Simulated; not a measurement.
A run of the program is set up as follows.

Contents of input.yaml:

```yaml
crystal:
  lattice:
    - [4.187, 0.0, 0.0]
    - [0.0, 4.187, 0.0]
    - [0.0, 0.0, 3.95]
  atoms:
    - { symbol: Ag, position: [0.0, 0.0, 0.0] }
    - { symbol: Ti, position: [0.5, 0.5, 0.0] }
    - { symbol: Ti, position: [0.5, 0.0, 0.5] }
    - { symbol: Ti, position: [0.0, 0.5, 0.5] }
hamiltonian:
  xc: pbesol
  pseudopotentials: { kind: paw }
kpoints:
  mp_grid: { grid: [6, 6, 6] }
scf:
  occupations: { method: fermi_dirac, width: 0.05 }
phonons:
  method: dfpt
```

Potentials or basis: built-in PAW.

Command:

```sh
$ dft run input.yaml --threads 2 --pin off --max-ram 5632MiB --backend cpu --events-out ev --progress --plain --runs-dir out
```

Question: Predict the highest phonon frequency at Γ.

Answer: 229 cm⁻¹.

Question: Estimate the band gap on the k mesh.

Answer: None (metal or under the smearing width).

Phonon frequencies in cm⁻¹ (negative: imaginary):
```
              q point                                frequencies
(0.000, 0.000, 0.000)  0 0 0 137 137 146 150 156 156 219 219 229
```

The PBEsol phonon run behind this took 60 s (wall time) on 2 threads of Arm Neoverse V2, with a peak memory of 0.79 GiB. The host was shared with other jobs. The program was a development build.
